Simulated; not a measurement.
**TaO3: tests of the settings**

Aim, for TaO3: see how the k-point mesh shifted by half a step moves the results.

Program: an electronic-structure code. Level of theory: DFT r2SCAN, scalar-relativistic, plane waves, PAW. These are calculated values, not measurements.

1 further run of the same task is left out (set aside as unsound or not needed). Runs told in other sessions of the task aren't counted.

## (1) The system as given

It takes space group Pm-3m (No. 221, cubic). Conventional cell: a = 3.960 Å, b = 3.960 Å, c = 3.960 Å, α = 90.00°, β = 90.00°, γ = 90.00°. Ta (site symmetry m-3m) has 6 O at 1.98 Å in its first shell of neighbours. O (site symmetry 4/mmm) is surrounded by 2 Ta at 1.98 Å.

Coordinates:

```
CELL_PARAMETERS angstrom
3.96034 0.00000 0.00000
0.00000 3.96034 0.00000
0.00000 0.00000 3.96034
ATOMIC_POSITIONS crystal
Ta 0.50000 0.50000 0.50000
O 0.00000 0.50000 0.50000
O 0.50000 0.50000 0.00000
O 0.50000 0.00000 0.50000
```

Source of the structure: the Materials Project (structure only). It is taken as it stands there.

## (2) The base input

The input, input.yaml:

```yaml
crystal:
  lattice:
    - [3.96034437, 0.0, 0.0]
    - [0.0, 3.96034437, 0.0]
    - [0.0, 0.0, 3.96034437]
  atoms:
    - { symbol: Ta, position: [0.5, 0.5, 0.5] }
    - { symbol: O, position: [0.0, 0.5, 0.5], spin: 0.38 }
    - { symbol: O, position: [0.5, 0.5, 0.0], spin: 0.38 }
    - { symbol: O, position: [0.5, 0.0, 0.5], spin: 0.38 }
basis:
  ecutwfc: 500
kpoints:
  mp_grid: { grid: [10, 10, 10] }
hamiltonian:
  xc: r2scan
scf:
  occupations: { method: gaussian, width: 0.1 }
output:
  forces: true
  stress: true
  eigenvalues: true
  populations: true
magnetization:
  spin_polarized: true
```

It was run beforehand and gave: -2912.9571 eV/atom at zero smearing, pressure -4.81 GPa, largest force 0.000 eV/Å, no gap on the mesh, site moments Ta -0.06, O +0.35 (×3) μB, in 16 SCF cycles and 60 s.

## (3) K-point mesh shifted by half a step set to 4×4×4

The input, input.yaml:

```yaml
crystal:
  lattice:
    - [3.96034437, 0.0, 0.0]
    - [0.0, 3.96034437, 0.0]
    - [0.0, 0.0, 3.96034437]
  atoms:
    - { symbol: Ta, position: [0.5, 0.5, 0.5] }
    - { symbol: O, position: [0.0, 0.5, 0.5], spin: 0.39 }
    - { symbol: O, position: [0.5, 0.5, 0.0], spin: 0.39 }
    - { symbol: O, position: [0.5, 0.0, 0.5], spin: 0.39 }
basis:
  ecutwfc: 500
kpoints:
  mp_grid: { grid: [4, 4, 4], shift: [0.5, 0.5, 0.5] }
hamiltonian:
  xc: r2scan
scf:
  occupations: { method: gaussian, width: 0.1 }
output:
  forces: true
  stress: true
  eigenvalues: true
  populations: true
magnetization:
  spin_polarized: true
```

Run with:

```bash
dft run input.yaml --threads 1 --pin off --max-ram 2560MiB --backend cpu --events-out ev --progress --plain --runs-dir out
```

Standard output:

```text
Warning: RAYON_NUM_THREADS=1 ignored (pool sized by the plan → 1); use --threads N
Engine: dft, x86_64-unknown-linux-gnu
Pseudopotentials: kind: paw
Pseudopotential: Ta, paw, valence charge 13, recommended cutoff 500 eV (meta_gga), Ta.paw
Pseudopotential: O, paw, valence charge 6, recommended cutoff 500 eV (meta_gga), O.paw
Functional definition: r2SCAN
  parameter k0 = 0.174
  parameter k1 = 0.065
  parameter a1 = 4.9479
  exchange = r2scan_x(k0 = k0, k1 = k1, a1 = a1)
  correlation = r2scan_c
Crystal: 4 atoms, lattice volume = 62.115 Å³
Basis set: ecut = 500 eV, 1575 PW (Γ), exchange–correlation on 120×120×120 points (64 copies of the dense FFT grid, shifted against one another)
Bands: 21, of which v1, the nominal top of the filled ones, is band 16 counted from 1 (15 counted from 0)
Symmetry: 48 space group operations
Space group: Pm-3m (ITA 221), of the structure as read, at distance tolerance 4.0e-5 Å
Magnetic group: BNS 221.92 (UNI 1594), of the structure as read, at distance tolerance 4.0e-5 Å
k-points: 4 of 64
Non-local potential: Ta, projectors of the file, l = 0: 3, l = 1: 2, l = 2: 2, l = 3: 1
Non-local potential: O, projectors of the file, l = 0: 2, l = 1: 2, l = 2: 1
PAW form: soft (Blöchl's): semilocal exchange-correlation on the pseudo side does not see the compensation charge
PAW frozen core: Ta, regenerated for the run's functional (the file was generated under x = pbe(κ = 0.804, μ = 0.2195149727645171), c = pbe(β = 0.06672455060314922))
PAW frozen core: O, regenerated for the run's functional (the file was generated under x = pbe(κ = 0.804, μ = 0.2195149727645171), c = pbe(β = 0.06672455060314922))
PAW one-centre angular grid: Ta, 590 points (default); XC on 160 Gauss nodes
PAW one-centre angular grid: O, 302 points (default); XC on 160 Gauss nodes
Initial density: superposition of atomic densities (chi_scale 0.1, normalization cell, long waves kept (reshape's long-wave potential 0.00 eV rms))
Starting moments: Σ|m| = 1.17 μB on 3 of 4 sites
Initial wavefunctions: pseudopotential atomic-orbital guess
Functional: x = r2scan, c = r2scan; τ floored in thin density (d = 2e-4 eV/Å³)
SCF iter   1: F=—  HF=-11646.296696 eV  |F-HF|=—  |Δ(HF+E_count)|=         —  Δρ=3.72e-2 (↑2.45e-2 ↓3.72e-2)  dr2=2.08e0  dr2_τ=4.67e-2  dr2_m=5.05e-2  M=0.808 μB ∫|m|=1.098 μB  β_m=0.97  ethr=3.10e-3  ⟨swp⟩=5.5  Hψ=808  notcnv=0
Mixer restart at iter 1: flushing history
preconditioner: auto → Resta (q_TF=auto, 2.430 Å⁻¹)  ε∞=4.3  [insulator: Δε(μ)=0.684 eV  Ē_g=12.400 eV  σ=0.100 eV  W_gap=0.62  n_scr=18 (ndim 8)  ℏωp=22.6 eV  f_vac=0.134  D(μ)=4.49/eV (n_scr^D=56)  ε∞_Penn≈4.3]
spin=Collinear: Resta preconditioning applied to the charge; magnetization (m = ρ↑ − ρ↓) channel mixes plain (no charge-response kernel on spin).
SCF iter   2: F=—  HF=-11647.709443 eV  |F-HF|=—  |Δ(HF+E_count)|=    1.41e0  Δρ=2.13e-2 (↑2.01e-2 ↓2.13e-2)  dr2=7.65e-1  dr2_τ=8.05e-3  dr2_m=1.65e-2  M=0.949 μB ∫|m|=1.274 μB  β_m=0.77  ethr=3.10e-3  ⟨swp⟩=2.0  Hψ=262  notcnv=0  defer=10  κ⁻¹=1.0e0(r=1)
SCF iter   3: F=—  HF=-11649.863429 eV  |F-HF|=—  |Δ(HF+E_count)|=    2.15e0  Δρ=1.51e-2 (↑1.51e-2 ↓1.37e-2)  dr2=4.12e-1  dr2_τ=2.55e-3  dr2_m=2.73e-3  M=1.000 μB ∫|m|=1.351 μB  β_m=1.00  ethr=2.47e-3  ⟨swp⟩=1.8  Hψ=183  notcnv=0  defer=10  κ⁻¹=6.2e-2(r=2)
SCF iter   4: F=—  HF=-11651.590175 eV  |F-HF|=—  |Δ(HF+E_count)|=    1.73e0  Δρ=7.70e-3 (↑7.61e-3 ↓7.70e-3)  dr2=1.29e-1  dr2_τ=8.18e-4  dr2_m=4.16e-5  M=1.000 μB ∫|m|=1.348 μB  β_m=1.00  ethr=1.33e-3  ⟨swp⟩=2.2  Hψ=301  notcnv=0  defer=10  κ⁻¹=1.7e-2(r=3)
SCF iter   5: F=—  HF=-11651.846203 eV  |F-HF|=—  |Δ(HF+E_count)|=         —  Δρ=4.68e-3 (↑4.68e-3 ↓4.60e-3)  dr2=2.49e-2  dr2_τ=6.33e-4  dr2_m=3.91e-4  M=1.000 μB ∫|m|=1.325 μB  β_m=1.00  ethr=4.17e-4  ⟨swp⟩=2.0  Hψ=295  notcnv=0  defer=10
Mixer restart at iter 5: flushing history
SCF iter   6: F=—  HF=-11651.846767 eV  |F-HF|=—  |Δ(HF+E_count)|=   5.64e-4  Δρ=3.36e-3 (↑3.33e-3 ↓3.36e-3)  dr2=1.47e-2  dr2_τ=3.55e-4  dr2_m=1.62e-5  M=1.000 μB ∫|m|=1.331 μB  β_m=1.00  ethr=8.05e-5  ⟨swp⟩=1.0  Hψ=176  notcnv=0  defer=10  κ⁻¹=1.0e0(r=1)
SCF iter   7: F=—  HF=-11651.850072 eV  |F-HF|=—  |Δ(HF+E_count)|=   3.31e-3  Δρ=7.25e-4 (↑5.48e-4 ↓7.25e-4)  dr2=1.38e-3  dr2_τ=1.25e-5  dr2_m=2.49e-5  M=1.000 μB ∫|m|=1.338 μB  β_m=1.00  ethr=4.75e-5  ⟨swp⟩=2.1  Hψ=276  notcnv=0  defer=10  κ⁻¹=1.8e-2(r=2)
SCF iter   8: F=—  HF=-11651.850892 eV  |F-HF|=—  |Δ(HF+E_count)|=   8.20e-4  Δρ=3.64e-4 (↑3.22e-4 ↓3.64e-4)  dr2=4.47e-4  dr2_τ=3.63e-6  dr2_m=1.20e-6  M=1.000 μB ∫|m|=1.335 μB  β_m=1.00  ethr=4.44e-6  ⟨swp⟩=2.0  Hψ=236  notcnv=0  defer=10  κ⁻¹=7.5e-3(r=3)
SCF iter   9: F=—  HF=-11651.851207 eV  |F-HF|=—  |Δ(HF+E_count)|=   3.15e-4  Δρ=2.13e-4 (↑1.88e-4 ↓2.13e-4)  dr2=1.86e-4  dr2_τ=1.10e-6  dr2_m=8.07e-7  M=1.000 μB ∫|m|=1.334 μB  β_m=1.00  ethr=1.44e-6  ⟨swp⟩=2.5  Hψ=245  notcnv=0  defer=10  κ⁻¹=1.3e-3(r=4)
SCF iter  10: F=—  HF=-11651.851514 eV  |F-HF|=—  |Δ(HF+E_count)|=   3.07e-4  Δρ=9.49e-5 (↑9.49e-5 ↓7.53e-5)  dr2=2.28e-5  dr2_τ=2.18e-7  dr2_m=6.19e-7  M=1.000 μB ∫|m|=1.335 μB  β_m=1.00  ethr=6.01e-7  ⟨swp⟩=2.4  Hψ=256  notcnv=0  defer=10  κ⁻¹=3.2e-4(r=5)
SCF iter  11: F=—  HF=-11651.851557 eV  |F-HF|=—  |Δ(HF+E_count)|=   4.26e-5  Δρ=5.02e-5 (↑5.02e-5 ↓4.91e-5)  dr2=2.97e-6  dr2_τ=1.30e-7  dr2_m=4.34e-8  M=1.000 μB ∫|m|=1.334 μB  β_m=1.00  ethr=7.36e-8  ⟨swp⟩=2.0  Hψ=237  notcnv=0  defer=10  κ⁻¹=4.0e-5(r=6)
SCF iter  12: F=—  HF=-11651.851567 eV  |F-HF|=—  |Δ(HF+E_count)|=   1.00e-5  Δρ=2.66e-5 (↑2.63e-5 ↓2.66e-5)  dr2=9.20e-7  dr2_τ=3.90e-8  dr2_m=1.95e-8  M=1.000 μB ∫|m|=1.334 μB  β_m=1.00  ethr=9.59e-9  ⟨swp⟩=2.4  Hψ=262  notcnv=0  defer=10  κ⁻¹=2.0e-5(r=7)
SCF iter  13: F=—  HF=-11651.851571 eV  |F-HF|=—  |Δ(HF+E_count)|=   3.94e-6  Δρ=8.21e-6 (↑8.21e-6 ↓7.87e-6)  dr2=5.25e-8  dr2_τ=3.04e-9  dr2_m=1.31e-8  M=1.000 μB ∫|m|=1.334 μB  β_m=1.00  ethr=2.97e-9  ⟨swp⟩=2.0  Hψ=286  notcnv=0  defer=10  κ⁻¹=3.1e-6(r=8)
SCF iter  14: F=-11651.851571 eV  HF=-11651.851571 eV  |F-HF|=3.48e-8  |Δ(HF+E_count)|=   2.38e-7  Δρ=4.07e-6 (↑3.87e-6 ↓4.07e-6)  dr2=2.28e-8  dr2_τ=6.87e-10  dr2_m=3.16e-11  M=1.000 μB ∫|m|=1.334 μB  ethr=1.69e-10  ⟨swp⟩=7.9  Hψ=754  notcnv=0
SCF 1 converged in 14 iterations: F = -11651.851571 eV  dr2 = 2.28e-8
this state was not tested for a lower state beside it, because the mixer in use, unlike msr1, does not test its closes by its own steps (another_mixer; see scf.mixing.algorithm and scf.lower_state_search)
SCF converged after 14 iterations
Magnetization: 1.0000 μB (16.0000 up, 15.0000 down)
Absolute magnetization: 1.3341 μB (∫|ρ↑−ρ↓|, with the PAW one-centre terms)
Spin contamination: 0.0163 ħ² per cell (⟨S²⟩ above its minimum at these occupations)
Per-site moments (μB) at R_I (Å): [(-0.06261250664372396, 0.8168210263125001), (0.35281102951216786, 0.8168210263125001), (0.35281102951216814, 0.8168210263125001), (0.35281102951216803, 0.8168210263125001)]
Free energy (F): -11651.851571 eV
Harris-Foulkes:  -11651.851571 eV  (|F-HF|=3.48e-8)
Internal energy: -11651.836560 eV  (E = F + TS)
E sigma→0 (E₀):  -11651.844066 eV
Entropy (-TS):   -0.015011 eV (-3.753 meV/atom)
Fermi energy:    3.602323 eV
--- Per-component energies (eV) ---
  E_band       = -379.375907
  E_kinetic    = 883.757195
  E_local      = -2572.014377  (includes V_loc(G=0)·N_el)
  E_nonlocal   = 156.812872
  E_hartree    = 941.618228
  E_xc         = -420.034205
  E_vxc        = -533.092610  (∫ρ·V_xc dr)
  E_paw        = -8901.953375  (= ΣΔE_a)
  E_vpaw       = -229.961186  (= ΣTr[D̂ρ^β])
  E_aug_tail   = 0.003089  (compensation charges beyond the density's cutoff)
  E_vtau       = 31.881622  (kinetic-family band-sum trace: ∫τ·v_τ [+ j·A + Jᵃ·Aᵃ] dr)
  E_ewald      = -1739.173883
  E_core_change = -0.852103  (= ΣΔE_core)
  E_smearing   = -0.015011  (= −TS)
  E_closure    = 0.000000  (closes the sum)
  Σ components = -11651.851571   (vs F -11651.851571, Δ=0.00e0)
--- Forces (eV/Å), atoms counted from 1 ---
  atom   1  Ta     0.00000000     0.00000000     0.00000000
  atom   2  O      0.00000000     0.00000000     0.00000000
  atom   3  O     -0.00000000     0.00000000    -0.00000000
  atom   4  O      0.00000000    -0.00000000     0.00000000
  max |Σ_I F_I| component: 4.00e-29 eV/Å
--- Stress (GPa, compression-positive) ---
       -4.785373       0.000000       0.000000
        0.000000      -4.785373       0.000000
        0.000000       0.000000      -4.785373
  P = ⅓ Tr σ = -4.7854 GPa (-47.854 kbar)
--- Band table (eV; the first three rows and the last of 8) ---
  k-point 0 ↑: bands = ["-65.2626", "-31.0693", "-31.0690", "-31.0690", "-14.8960", "-14.3548", "-14.3548", "0.6738", "0.7739", "0.7739", "1.8172", "1.8172", "1.9800", "2.4659", "2.4659", "2.5590", "7.7757", "7.8567", "7.8567", "11.5843", "12.3307"]
  k-point 1 ↑: bands = ["-65.2622", "-31.1495", "-31.0664", "-31.0662", "-14.7173", "-14.3444", "-13.6825", "-1.4024", "0.5109", "0.6669", "1.0116", "1.1164", "1.9179", "2.1610", "2.5013", "2.5825", "7.8670", "9.3427", "9.3950", "12.3428", "12.9302"]
  k-point 2 ↑: bands = ["-65.2618", "-31.1466", "-31.1464", "-31.0635", "-14.5301", "-13.7017", "-13.6454", "-1.4500", "-1.3060", "-0.3957", "0.6150", "0.7255", "1.3410", "2.3642", "2.3742", "3.1743", "9.3716", "9.4248", "10.4601", "13.1960", "13.9628"]
  k-point 3 ↓: bands = ["-65.3342", "-31.2433", "-31.2430", "-31.2430", "-12.9733", "-12.8551", "-12.8551", "-1.2487", "-1.2487", "-0.9981", "0.2196", "0.2860", "0.2860", "4.2329", "4.2329", "4.3269", "10.5520", "10.6776", "10.6776", "13.8385", "16.5662"]
--- Löwdin populations: 4 sites ---
  site symbol       q [e]    m [muB]
     0     Ta     11.1216    -0.2004
     1      O      6.5822     0.4043
     2      O      6.5822     0.4043
     3      O      6.5822     0.4043
  spilling = 0.004256 (of n_electrons = 31.000000)
```

Wall time 10 s (1 thread of Intel Xeon at 2.50GHz (Skylake/Cascade Lake), shared host); peak memory 0.46 GiB.

This run gives -2912.9610 eV/atom at zero smearing, pressure -4.79 GPa and no gap on the mesh. Site moments in spheres: Ta -0.06, O +0.35 (×3) μB; cell moment 1.00 μB. The log warns that the state wasn't tested for a lower one.

[end of part 1 of 2]
